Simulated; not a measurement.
# C₆H₁₉GeN₃O: one molecule under many settings, part 2 of 2

Gaussian basis; the settings change from run to run.

### Step 7. LC-wPBE/aug-cc-pVTZ

This run has multiplicity 3, atoms shaken by 0.08 Å, a point charge of -1.00 e beside it, the search for lower states set to full.

File in.yaml:

```yaml
crystal:
  periodic: [false, false, false]
  atoms:
    - {symbol: C, position_ang: [-1.225184, 1.692889, -2.125293]}
    - {symbol: N, position_ang: [-1.090036, 0.458064, -1.274072]}
    - {symbol: C, position_ang: [-0.940055, -0.712602, -2.152366]}
    - {symbol: Ge, position_ang: [-0.093845, 0.462867, 0.152192]}
    - {symbol: O, position_ang: [-0.415464, 2.200546, 0.609837]}
    - {symbol: N, position_ang: [1.692747, 0.264190, 0.330887]}
    - {symbol: C, position_ang: [2.134111, -1.018376, -0.003336]}
    - {symbol: C, position_ang: [2.539421, 1.303073, -0.068786]}
    - {symbol: N, position_ang: [-0.939102, -0.779778, 1.220420]}
    - {symbol: C, position_ang: [-2.377509, -1.118262, 1.135070]}
    - {symbol: C, position_ang: [-0.261348, -1.157640, 2.494595]}
    - {symbol: H, position_ang: [-2.107326, 1.604770, -2.751199]}
    - {symbol: H, position_ang: [-1.287957, 2.618849, -1.451875]}
    - {symbol: H, position_ang: [-0.196016, 1.831787, -2.770423]}
    - {symbol: H, position_ang: [-1.697379, -0.870502, -2.762264]}
    - {symbol: H, position_ang: [0.141417, -0.660343, -2.784553]}
    - {symbol: H, position_ang: [-0.766595, -1.662660, -1.413862]}
    - {symbol: H, position_ang: [-0.083322, 2.076063, 1.646804]}
    - {symbol: H, position_ang: [1.446359, -1.854584, 0.488361]}
    - {symbol: H, position_ang: [2.470643, -1.310435, -0.986027]}
    - {symbol: H, position_ang: [3.141254, -1.291620, 0.712915]}
    - {symbol: H, position_ang: [3.358300, 1.422774, 0.417137]}
    - {symbol: H, position_ang: [2.726484, 1.345745, -1.057984]}
    - {symbol: H, position_ang: [2.249910, 2.278007, 0.202443]}
    - {symbol: H, position_ang: [-2.591883, -2.090965, 1.112363]}
    - {symbol: H, position_ang: [-2.872401, -0.647588, 2.080859]}
    - {symbol: H, position_ang: [-2.654078, -0.606555, 0.060322]}
    - {symbol: H, position_ang: [-0.451144, -2.120136, 2.550017]}
    - {symbol: H, position_ang: [0.746573, -0.964782, 2.552432]}
    - {symbol: H, position_ang: [-1.023018, -0.694689, 3.395796]}
basis:
  gaussian: {orbitals: aug-cc-pVTZ, point_charges: [{charge: -1.00, position_ang: [6.017, 0.459, 0.222]}]}
magnetization: {spin_polarized: true, initial_magnetization: 2}
hamiltonian: {xc: {name: LC-wPBE}}
scf: {lower_state_search: full}
output: {forces: true}
```

Run with:

```console
$ dft run in.yaml --threads 11 --pin off --events-out ev --progress --plain --max-ram 166912MiB --backend cuda --devices 0, --max-vram 75GiB
```

What it wrote, cut to the lines that bear on the results:

```text
Functional definition: LC-wPBE
  name "LC-wPBE"
  cite "Vydrov & Scuseria, J. Chem. Phys. 125, 234109 (2006) doi:10.1063/1.2409292"
  cite "Heyd & Scuseria, J. Chem. Phys. 120, 7274 (2004) doi:10.1063/1.1668634"
  cite "Ernzerhof & Perdew, J. Chem. Phys. 109, 3313 (1998) doi:10.1063/1.476928"
  cite "Perdew, Burke & Ernzerhof, Phys. Rev. Lett. 77, 3865 (1996) doi:10.1103/PhysRevLett.77.3865"
  parent pbe
[...]
3667 factors; their error is unknown
1972 factors; integrals over basis functions are off by at most 1.7e-5 eV
[...]
mean field -69549.66064456 eV, -2555.9028862344 hartree, gradient 7.5e-6 eV, S^2 2.006101; 21 other end points of the search recorded, 0 dependent functions left out
[...]
reference -69549.66064459 eV, -2555.9028862355 hartree; 59, 57 occupied and 897, 899 virtual orbitals, 3667 factors
Total energy: -69549.66064459 eV, -2555.9028862355 hartree
[...]
Atom 20 at     3.141254    -1.291620     0.712915 Å, force    -2.359919     0.969787    -2.170243 eV/Å
Atom 21 at     3.358300     1.422774     0.417137 Å, force     6.253919    -1.139141     3.160380 eV/Å
Atom 22 at     2.726484     1.345745    -1.057984 Å, force     0.808586    -0.189668    -3.532142 eV/Å
Atom 23 at     2.249910     2.278007     0.202443 Å, force    -1.963841     1.286069     0.123932 eV/Å
Atom 24 at    -2.591883    -2.090965     1.112363 Å, force    -0.391235    -4.228395     0.116590 eV/Å
Atom 25 at    -2.872401    -0.647588     2.080859 Å, force     0.596687    -0.576107    -1.717271 eV/Å
Atom 26 at    -2.654078    -0.606555     0.060322 Å, force     0.001573    -1.212373     3.001171 eV/Å
Atom 27 at    -0.451144    -2.120136     2.550017 Å, force    -0.781463    -5.138099     0.732898 eV/Å
Atom 28 at     0.746573    -0.964782     2.552432 Å, force     2.180627     1.042902     0.011407 eV/Å
Atom 29 at    -1.023018    -0.694689     3.395796 Å, force     2.281798    -0.852538    -2.147810 eV/Å
Dipole moment:     2.405193     0.189507    -1.976722 e Å
```

Run time: 88 s. Hardware: 1 × H100 with 11 threads of AMD EPYC 7R13, shared host; peak host memory 2.5 GiB.

Largest force 8.604 eV/Å, dipole 14.98 D, ⟨S²⟩ 2.006.

### Step 8. r2SCAN50/def2-SVP

Set apart from the defaults: multiplicity 3.

File in.yaml:

```yaml
crystal:
  periodic: [false, false, false]
  atoms:
    - {symbol: C, position_ang: [-1.139805, 1.652525, -2.170406]}
    - {symbol: N, position_ang: [-0.991075, 0.464807, -1.365838]}
    - {symbol: C, position_ang: [-0.871566, -0.746493, -2.138040]}
    - {symbol: Ge, position_ang: [-0.151894, 0.533171, 0.248560]}
    - {symbol: O, position_ang: [-0.418283, 2.223449, 0.747457]}
    - {symbol: N, position_ang: [1.653951, 0.247210, 0.360730]}
    - {symbol: C, position_ang: [2.175403, -1.076136, 0.119463]}
    - {symbol: C, position_ang: [2.554136, 1.291911, -0.063917]}
    - {symbol: N, position_ang: [-0.897555, -0.760198, 1.282641]}
    - {symbol: C, position_ang: [-2.305264, -1.054095, 1.185427]}
    - {symbol: C, position_ang: [-0.315443, -1.126404, 2.548411]}
    - {symbol: H, position_ang: [-2.054122, 1.585559, -2.774385]}
    - {symbol: H, position_ang: [-1.219561, 2.534236, -1.534949]}
    - {symbol: H, position_ang: [-0.299300, 1.804237, -2.866783]}
    - {symbol: H, position_ang: [-1.767374, -0.896221, -2.754791]}
    - {symbol: H, position_ang: [-0.004523, -0.740752, -2.818324]}
    - {symbol: H, position_ang: [-0.776828, -1.614016, -1.480048]}
    - {symbol: H, position_ang: [-0.120377, 2.379081, 1.646013]}
    - {symbol: H, position_ang: [1.448900, -1.835417, 0.414983]}
    - {symbol: H, position_ang: [2.431142, -1.246148, -0.938759]}
    - {symbol: H, position_ang: [3.090061, -1.240894, 0.704376]}
    - {symbol: H, position_ang: [3.488792, 1.248136, 0.510439]}
    - {symbol: H, position_ang: [2.823443, 1.214662, -1.129711]}
    - {symbol: H, position_ang: [2.105299, 2.273023, 0.098931]}
    - {symbol: H, position_ang: [-2.480900, -2.135413, 1.264072]}
    - {symbol: H, position_ang: [-2.888760, -0.568275, 1.982458]}
    - {symbol: H, position_ang: [-2.697191, -0.713921, 0.225928]}
    - {symbol: H, position_ang: [-0.372587, -2.212248, 2.704637]}
    - {symbol: H, position_ang: [0.735915, -0.836034, 2.584994]}
    - {symbol: H, position_ang: [-0.830233, -0.649945, 3.397629]}
basis:
  gaussian: {orbitals: def2-SVP}
magnetization: {spin_polarized: true, initial_magnetization: 2}
hamiltonian: {xc: {name: r2SCAN50}}
output: {forces: true}
```

Run with:

```console
$ dft run in.yaml --threads 11 --pin off --events-out ev --progress --plain --max-ram 166912MiB --backend cpu
```

What it wrote:

```text
Functional definition: r2SCAN50
  name "r2SCAN50"
  cite "Bursch, Neugebauer, Ehlert & Grimme, J. Chem. Phys. 156, 134105 (2022) doi:10.1063/5.0086040"
  cite "Furness, Kaplan, Ning, Perdew & Sun, J. Phys. Chem. Lett. 11, 8208 (2020) doi:10.1021/acs.jpclett.0c02405"
  cite "Furness, Kaplan, Ning, Perdew & Sun, J. Phys. Chem. Lett. 11, 9248 (2020) doi:10.1021/acs.jpclett.0c03077"
  parent r2scan
  parameter a = 0.5
  parameter k0 = 0.174
  parameter k1 = 0.065
  parameter a1 = 4.9479
  exchange = (1 - a)*r2scan_x(k0 = k0, k1 = k1, a1 = a1) + a*exact_x
  correlation = r2scan_c
2729 factors; integrals over basis functions are off by at most 1.5e-3 eV
mean field evaluation 1: about -69523.0576 eV, gradient 4.9e1 eV
mean field evaluation 2: about -69524.5981 eV, gradient 4.8e1 eV
mean field evaluation 4: about -69534.0010 eV, gradient 3.3e0 eV
mean field evaluation 8: about -69534.2283 eV, gradient 7.2e-1 eV
mean field evaluation 16: about -69534.2526 eV, gradient 3.1e-2 eV
mean field evaluation 32: about -69534.3246 eV, gradient 8.9e-3 eV
mean field -69534.32459300 eV, -2555.3392967346 hartree, gradient 2.7e-5 eV, S^2 2.015301; 6 other end points of the search recorded, 0 dependent functions left out
the calculation of the forces begins
reference -69534.32460372 eV, -2555.3392971289 hartree; 59, 57 occupied and 208, 210 virtual orbitals, 2729 factors
Total energy: -69534.32460372 eV, -2555.3392971289 hartree
Atom 0 at    -1.139805     1.652525    -2.170406 Å, force    -0.827567     0.747698    -0.073224 eV/Å
Atom 1 at    -0.991075     0.464807    -1.365838 Å, force    -1.541543    -0.129294    -4.686438 eV/Å
Atom 2 at    -0.871566    -0.746493    -2.138040 Å, force    -0.767981    -0.956263    -0.120157 eV/Å
Atom 3 at    -0.151894     0.533171     0.248560 Å, force     2.273304     0.312336     2.548557 eV/Å
Atom 4 at    -0.418283     2.223449     0.747457 Å, force    -0.222472    -0.208768     0.185864 eV/Å
Atom 5 at     1.653951     0.247210     0.360730 Å, force     1.230695    -0.277953     0.446332 eV/Å
Atom 6 at     2.175403    -1.076136     0.119463 Å, force     0.055364     0.220340     0.133340 eV/Å
Atom 7 at     2.554136     1.291911    -0.063917 Å, force     0.015181    -0.177856     0.165940 eV/Å
Atom 8 at    -0.897555    -0.760198     1.282641 Å, force    -0.455258     0.053275     0.306260 eV/Å
Atom 9 at    -2.305264    -1.054095     1.185427 Å, force     0.481646    -0.008778     0.305510 eV/Å
Atom 10 at    -0.315443    -1.126404     2.548411 Å, force    -0.212005     0.036370    -0.172986 eV/Å
Atom 11 at    -2.054122     1.585559    -2.774385 Å, force     0.135536    -0.282548     0.097105 eV/Å
Atom 12 at    -1.219561     2.534236    -1.534949 Å, force     0.138396    -0.079599     0.219612 eV/Å
Atom 13 at    -0.299300     1.804237    -2.866783 Å, force     0.129262    -0.456677     0.357572 eV/Å
Atom 14 at    -1.767374    -0.896221    -2.754791 Å, force     0.007112     0.333722     0.086571 eV/Å
Atom 15 at    -0.004523    -0.740752    -2.818324 Å, force     0.094998     0.507984     0.333176 eV/Å
Atom 16 at    -0.776828    -1.614016    -1.480048 Å, force     0.147422     0.122216     0.197226 eV/Å
Atom 17 at    -0.120377     2.379081     1.646013 Å, force    -0.057683     0.094691     0.064587 eV/Å
Atom 18 at     1.448900    -1.835417     0.414983 Å, force    -0.060186     0.006364    -0.028508 eV/Å
Atom 19 at     2.431142    -1.246148    -0.938759 Å, force    -0.084618     0.058036     0.012071 eV/Å
Atom 20 at     3.090061    -1.240894     0.704376 Å, force    -0.072659     0.070998    -0.026094 eV/Å
Atom 21 at     3.488792     1.248136     0.510439 Å, force    -0.098318    -0.062086     0.013848 eV/Å
Atom 22 at     2.823443     1.214662    -1.129711 Å, force    -0.173627    -0.021282     0.003738 eV/Å
Atom 23 at     2.105299     2.273023     0.098931 Å, force    -0.077689    -0.017291    -0.021517 eV/Å
Atom 24 at    -2.480900    -2.135413     1.264072 Å, force    -0.031538     0.065749    -0.055330 eV/Å
Atom 25 at    -2.888760    -0.568275     1.982458 Å, force    -0.005560    -0.013499    -0.097528 eV/Å
Atom 26 at    -2.697191    -0.713921     0.225928 Å, force    -0.122684     0.001903    -0.106274 eV/Å
Atom 27 at    -0.372587    -2.212248     2.704637 Å, force     0.021713     0.066690    -0.014267 eV/Å
Atom 28 at     0.735915    -0.836034     2.584994 Å, force     0.025532     0.028464    -0.028905 eV/Å
Atom 29 at    -0.830233    -0.649945     3.397629 Å, force     0.055228    -0.034943    -0.046081 eV/Å
Dipole moment:    -0.294508    -0.225057    -0.213447 e Å
```

Run time: 26 s. Hardware: 11 threads of AMD EPYC 7R13, shared host.

Largest force 4.935 eV/Å, dipole 2.05 D, ⟨S²⟩ 2.015.

### Step 9. wPBEh/def2-SVPD

This run has atoms shaken by 0.03 Å, relativity set to none.

File in.yaml:

```yaml
crystal:
  periodic: [false, false, false]
  atoms:
    - {symbol: C, position_ang: [-1.161929, 1.673022, -2.204273]}
    - {symbol: N, position_ang: [-0.948094, 0.423707, -1.420155]}
    - {symbol: C, position_ang: [-0.899307, -0.745394, -2.097781]}
    - {symbol: Ge, position_ang: [-0.147307, 0.580782, 0.236442]}
    - {symbol: O, position_ang: [-0.407363, 2.247622, 0.696273]}
    - {symbol: N, position_ang: [1.692756, 0.226222, 0.345602]}
    - {symbol: C, position_ang: [2.183300, -1.074472, 0.155321]}
    - {symbol: C, position_ang: [2.540689, 1.301272, -0.020660]}
    - {symbol: N, position_ang: [-0.863964, -0.709181, 1.268662]}
    - {symbol: C, position_ang: [-2.317551, -1.070499, 1.201064]}
    - {symbol: C, position_ang: [-0.348906, -1.110827, 2.549356]}
    - {symbol: H, position_ang: [-2.078763, 1.619900, -2.734614]}
    - {symbol: H, position_ang: [-1.245252, 2.522666, -1.504421]}
    - {symbol: H, position_ang: [-0.278858, 1.857761, -2.888573]}
    - {symbol: H, position_ang: [-1.784666, -0.867049, -2.772086]}
    - {symbol: H, position_ang: [-0.026375, -0.746212, -2.860227]}
    - {symbol: H, position_ang: [-0.800729, -1.589720, -1.489018]}
    - {symbol: H, position_ang: [-0.070856, 2.382602, 1.657535]}
    - {symbol: H, position_ang: [1.441029, -1.837934, 0.390031]}
    - {symbol: H, position_ang: [2.447548, -1.249358, -0.953706]}
    - {symbol: H, position_ang: [3.117125, -1.221405, 0.696851]}
    - {symbol: H, position_ang: [3.483760, 1.183945, 0.548073]}
    - {symbol: H, position_ang: [2.813942, 1.187296, -1.149473]}
    - {symbol: H, position_ang: [2.141086, 2.225455, 0.057110]}
    - {symbol: H, position_ang: [-2.423008, -2.076964, 1.290795]}
    - {symbol: H, position_ang: [-2.872044, -0.580139, 2.002987]}
    - {symbol: H, position_ang: [-2.673528, -0.729043, 0.244267]}
    - {symbol: H, position_ang: [-0.342881, -2.234063, 2.676504]}
    - {symbol: H, position_ang: [0.746628, -0.846423, 2.625383]}
    - {symbol: H, position_ang: [-0.864590, -0.603630, 3.361236]}
basis:
  gaussian: {orbitals: def2-SVPD}
hamiltonian: {xc: {name: wPBEh}, pseudopotentials: {relativity: none}}
```

Run with:

```console
$ dft run in.yaml --threads 11 --pin off --events-out ev --progress --plain --max-ram 166912MiB --backend cuda --devices 0, --max-vram 75GiB
```

What it wrote, cut to the lines that bear on the results:

```text
Functional definition: wPBEh
  name "wPBEh"
  cite "Heyd, Scuseria & Ernzerhof, J. Chem. Phys. 118, 8207 (2003) doi:10.1063/1.1564060"
  cite "Krukau, Vydrov, Izmaylov & Scuseria, J. Chem. Phys. 125, 224106 (2006) doi:10.1063/1.2404663"
  cite "Heyd & Scuseria, J. Chem. Phys. 120, 7274 (2004) doi:10.1063/1.1668634"
  cite "Ernzerhof & Perdew, J. Chem. Phys. 109, 3313 (1998) doi:10.1063/1.476928"
  cite "Perdew, Burke & Ernzerhof, Phys. Rev. Lett. 77, 3865 (1996) doi:10.1103/PhysRevLett.77.3865"
  parent pbe
[...]
3384 factors; their error is unknown
351 factors; integrals over basis functions are off by at most 2.1e-7 eV
[...]
mean field -69530.06678978 eV, -2555.1828253525 hartree, gradient 6.8e-5 eV, S^2 0.000000; 0 other end points of the search recorded, 0 dependent functions left out
reference -69530.06685849 eV, -2555.1828278775 hartree; 58, 58 occupied and 335, 335 virtual orbitals, 3384 factors
Total energy: -69530.06685849 eV, -2555.1828278775 hartree
```

Wall time 2.5 s (1 × H100 with 11 threads of AMD EPYC 7R13, shared host).

### Step 10. BHLYP/pcseg-2

Options: multiplicity 3, high accuracy.

File in.yaml:

```yaml
crystal:
  periodic: [false, false, false]
  atoms:
    - {symbol: C, position_ang: [-1.139805, 1.652525, -2.170406]}
    - {symbol: N, position_ang: [-0.991075, 0.464807, -1.365838]}
    - {symbol: C, position_ang: [-0.871566, -0.746493, -2.138040]}
    - {symbol: Ge, position_ang: [-0.151894, 0.533171, 0.248560]}
    - {symbol: O, position_ang: [-0.418283, 2.223449, 0.747457]}
    - {symbol: N, position_ang: [1.653951, 0.247210, 0.360730]}
    - {symbol: C, position_ang: [2.175403, -1.076136, 0.119463]}
    - {symbol: C, position_ang: [2.554136, 1.291911, -0.063917]}
    - {symbol: N, position_ang: [-0.897555, -0.760198, 1.282641]}
    - {symbol: C, position_ang: [-2.305264, -1.054095, 1.185427]}
    - {symbol: C, position_ang: [-0.315443, -1.126404, 2.548411]}
    - {symbol: H, position_ang: [-2.054122, 1.585559, -2.774385]}
    - {symbol: H, position_ang: [-1.219561, 2.534236, -1.534949]}
    - {symbol: H, position_ang: [-0.299300, 1.804237, -2.866783]}
    - {symbol: H, position_ang: [-1.767374, -0.896221, -2.754791]}
    - {symbol: H, position_ang: [-0.004523, -0.740752, -2.818324]}
    - {symbol: H, position_ang: [-0.776828, -1.614016, -1.480048]}
    - {symbol: H, position_ang: [-0.120377, 2.379081, 1.646013]}
    - {symbol: H, position_ang: [1.448900, -1.835417, 0.414983]}
    - {symbol: H, position_ang: [2.431142, -1.246148, -0.938759]}
    - {symbol: H, position_ang: [3.090061, -1.240894, 0.704376]}
    - {symbol: H, position_ang: [3.488792, 1.248136, 0.510439]}
    - {symbol: H, position_ang: [2.823443, 1.214662, -1.129711]}
    - {symbol: H, position_ang: [2.105299, 2.273023, 0.098931]}
    - {symbol: H, position_ang: [-2.480900, -2.135413, 1.264072]}
    - {symbol: H, position_ang: [-2.888760, -0.568275, 1.982458]}
    - {symbol: H, position_ang: [-2.697191, -0.713921, 0.225928]}
    - {symbol: H, position_ang: [-0.372587, -2.212248, 2.704637]}
    - {symbol: H, position_ang: [0.735915, -0.836034, 2.584994]}
    - {symbol: H, position_ang: [-0.830233, -0.649945, 3.397629]}
basis:
  gaussian: {orbitals: pcseg-2}
magnetization: {spin_polarized: true, initial_magnetization: 2}
hamiltonian: {xc: {name: BHLYP}}
accuracy: high
```

The command is unchanged.

What it wrote:

```text
Functional definition: BHLYP
  name "BHLYP"
  cite "Becke, J. Chem. Phys. 98, 1372 (1993) doi:10.1063/1.464304"
  cite "Becke, Phys. Rev. A 38, 3098 (1988) doi:10.1103/PhysRevA.38.3098"
  cite "Lee, Yang & Parr, Phys. Rev. B 37, 785 (1988) doi:10.1103/PhysRevB.37.785"
  parameter a = 0.5
  exchange = (1 - a)*b88_x + a*exact_x
  correlation = lyp_c
11528 factors; integrals over basis functions are off by at most 2.9e-7 eV
mean field evaluation 1: about -69540.1402 eV, gradient 6.7e1 eV
mean field evaluation 2: about -69535.3961 eV, gradient 7.5e1 eV
mean field evaluation 4: about -69559.6217 eV, gradient 5.5e0 eV
mean field evaluation 8: about -69560.2272 eV, gradient 1.3e0 eV
mean field evaluation 16: about -69560.2779 eV, gradient 3.2e-1 eV
mean field evaluation 32: about -69560.3272 eV, gradient 2.3e-8 eV
mean field -69560.32716993 eV, -2556.2948738116 hartree, gradient 2.3e-8 eV, S^2 2.015028; 6 other end points of the search recorded, 0 dependent functions left out
reference -69560.32721272 eV, -2556.2948753843 hartree; 59, 57 occupied and 550, 552 virtual orbitals, 11528 factors
Total energy: -69560.32721272 eV, -2556.2948753843 hartree
```

It took 20 s on 1 × H100 with 11 threads of AMD EPYC 7R13, shared host; peak host memory 3.2 GiB.

⟨S²⟩ 2.015.

### Step 11. The runs in one table

| level | charge | multiplicity | geometry | functions | energy (eV) | time |
| --- | --- | --- | --- | --- | --- | --- |
| B97/6-31G | 0 | 1 | relaxed | 157 | -69548.093 | 5 s |
| SVWN5/6-31G* | 0 | 1 | shaken | 223 | -69353.804 | 1.5 s |
| rPW86-PBE/def2-TZVPP | 0 | 1 | relaxed | 624 | -69624.500 | 2.5 s |
| B2GP-PLYP/def2-mTZVPP | 0 | 1 | scaled | 341 | -69535.912 | 2.9 s |
| RPBE/def2-TZVPP | 1 | 2 | relaxed | 624 | -69563.397 | 20 s |
| LC-wPBE/aug-cc-pVTZ | 0 | 3 | shaken, point charge | 956 | -69549.661 | 88 s |
| r2SCAN50/def2-SVP | 0 | 3 | relaxed | 267 | -69534.325 | 26 s |
| wPBEh/def2-SVPD | 0 | 1 | shaken | 393 | -69530.067 | 2.5 s |
| BHLYP/pcseg-2 | 0 | 3 | relaxed | 609 | -69560.327 | 20 s |

### Step 12. Outcome

This closing draws on all 2 parts.

| quantity | value |
| --- | --- |
| runs | 9 |
| quickest | SVWN5/6-31G*, 1.5 s |
| slowest | LC-wPBE/aug-cc-pVTZ, 88 s |
| spread of total energies, same state and geometry | 76.4 eV |

**Reading.** Run time spans a factor of 58, from SVWN5/6-31G* to LC-wPBE/aug-cc-pVTZ. The jobs differ in tasks and options as well as level. The totals spread over 76 eV; they can't be compared across methods or bases. At the PBE0-D4/def2-TZVP geometry and in the same state, runs without warnings or point charges leave forces up to 0.94 eV/Å (B97/6-31G), against 23.2 eV/Å where the atoms were moved.
